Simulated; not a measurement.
# TiAs (P6_3/mmc): frozen displacement of one atom, by script

The task is a frozen displacement of one atom, for TiAs (P6_3/mmc).

All numbers are computed with the Python package of the program. Level of theory: DFT PBEsol, plane waves, PAW.

### 1 The structure

Symmetry: P6_3/mmc, No. 194, hexagonal system. Conventional cell: a = 3.680 Å, b = 3.680 Å, c = 6.024 Å, α = 90.00°, β = 90.00°, γ = 120.00°. Around Ti (site symmetry -3m) lie 6 As at 2.60 Å. As (site symmetry -6m2) has 6 Ti at 2.60 Å in its first shell of neighbours.

No structure file is read: the coordinates are typed or built in the script.

### 2 Script

Input file push_tias.py:

```python
# -*- coding: utf-8 -*-
"""Frozen displacement of one atom in TiAs."""

import dft as az
import numpy as np

lattice = az.Lattice.of(
    (3.680188, 0.0, 0.0),
    (-1.840094, 3.187136, 0.0),
    (0.0, 0.0, 6.023667),
)
sites = [
    ("Ti", (0.0, 0.0, 0.5)),
    ("Ti", (0.0, 0.0, 0.0)),
    ("As", (2 / 3, 1 / 3, 0.75)),
    ("As", (1 / 3, 2 / 3, 0.25)),
]
tias = az.Crystal(lattice=lattice)
for symbol, position in sites:
    tias = tias.atom(symbol, position)

inverse = np.linalg.inv(np.array(tias.lattice.vectors))
home = np.array(tias.sites[2].position)
values = np.linspace(-0.1, 0.1, 5)
energies, pulls = [], []
for shift in values:
    moved = tias.move(2, to=home + shift * inverse[2])
    base = moved.calculation()
    base = base.functional(az.Functional.PBESOL)
    base = base.kpoints(mesh=(7, 7, 4))
    base = base.occupations("methfessel_paxton", width=0.1)
    base = base.forces()
    summary = base.run(threads=1, backend="cpu").report
    energies.append(summary["free_energy_ev"])
    pulls.append(summary["forces_ev_ang"][2][2])

# the force is minus the slope of the free energy
print("shift (A)   dE (eV)   force along z (eV/A)")
for shift, e, f in zip(values, energies, pulls):
    print(f"{shift:8.3f} {e - energies[2]:10.5f} {f:12.4f}")
print(f"stiffness from energies {2 * np.polyfit(values, energies, 2)[0]:.3f}, from forces {-np.polyfit(values, pulls, 1)[0]:.3f} eV/A^2")
```

### 3 What the engine is handed

The engine receives this input (first run):

```yaml
crystal:
  lattice:
    - [3.680188, 0.0, 0.0]
    - [-1.840094, 3.187136, 0.0]
    - [0.0, 0.0, 6.023667]
  atoms:
    - { symbol: Ti, position: [0.0, 0.0, 0.5] }
    - { symbol: Ti, position: [0.0, 0.0, 0.0] }
    - { symbol: As, position: [0.6666666666666666, 0.3333333333333333, 0.7333988167008568] }
    - { symbol: As, position: [0.3333333333333333, 0.6666666666666666, 0.25] }
kpoints:
  mp_grid:
    grid: [7, 7, 4]
hamiltonian:
  xc: pbesol
scf:
  occupations:
    method: methfessel_paxton
    width: 0.1
output:
  forces: true
```

### 4 Launch

Command:

```
python push_tias.py
```

The program printed:

```text
DeckWarning: basis.ecutwfc = 420 eV, auto-derived from the records' recommended cutoffs: set by Ti (normal level)
shift (A)   dE (eV)   force along z (eV/A)
  -0.100    0.04970       0.9923
  -0.050    0.01244       0.4975
   0.000    0.00000       0.0000
   0.050    0.01244      -0.4975
   0.100    0.04970      -0.9923
stiffness from energies 9.939, from forces 9.928 eV/A^2
```

(Warnings from the package without file and line.)

It took 24 s on 1 thread of Intel Xeon Platinum 8175M at 2.50GHz (Skylake/Cascade Lake), shared host; peak memory 0.47 GiB.

### 5 What changed from run to run

The engine's inputs for some of the other runs:

Run 2, against run 1:

```diff
@@ -9 +9 @@
-    - { symbol: As, position: [0.6666666666666666, 0.3333333333333333, 0.7333988167008568] }
+    - { symbol: As, position: [0.6666666666666666, 0.3333333333333333, 0.7416994083504284] }
```

Run 3, against run 1:

```diff
@@ -9 +9 @@
-    - { symbol: As, position: [0.6666666666666666, 0.3333333333333333, 0.7333988167008568] }
+    - { symbol: As, position: [0.6666666666666666, 0.3333333333333333, 0.75] }
```

Run 4, against run 1:

```diff
@@ -9 +9 @@
-    - { symbol: As, position: [0.6666666666666666, 0.3333333333333333, 0.7333988167008568] }
+    - { symbol: As, position: [0.6666666666666666, 0.3333333333333333, 0.7583005916495716] }
```

### 6 Run by run

From the records of these 5 runs:

```tsv
run	shift of atom 3 from run 1 (Å)	energy from run 3 (meV/atom)	SCF cycles	CPU time (s)
1	0.000	12.43	7	4.9
2	0.050	3.11	7	5
3	0.100	0.00	7	2.6
4	0.150	3.11	7	4.8
5	0.200	12.43	7	4.8
```

Energies are free energies F = E - TS of the smeared occupations. 

### 7 Summary of results

| quantity | value |
| --- | --- |
| runs compared | 5 |
| range of energy | 12.43 meV/atom |
| lowest point, shift of atom 3 from run 1 (Å) | 0.100 |

What this shows: The curvature of the energy gives 9.939 eV/Å² and the slope of the force 9.928 eV/Å², a positive curvature. What to keep in mind:
- For a metal this k-point mesh is coarse: on a finer one energies can move by several to tens of meV an atom and pressures by half a GPa or more, differences at one mesh by less.
- In a metal a curvature from energy changes of a few meV or less hangs on mesh and smearing, in size and even in sign.
- The structure comes from a database of computed cells and needn't be a stable or known phase.
- All periodic images of the atom move with it, so the curvature is one diagonal element of the zone-centre force constants and no normal mode; a positive value doesn't exclude soft modes in which several atoms move.
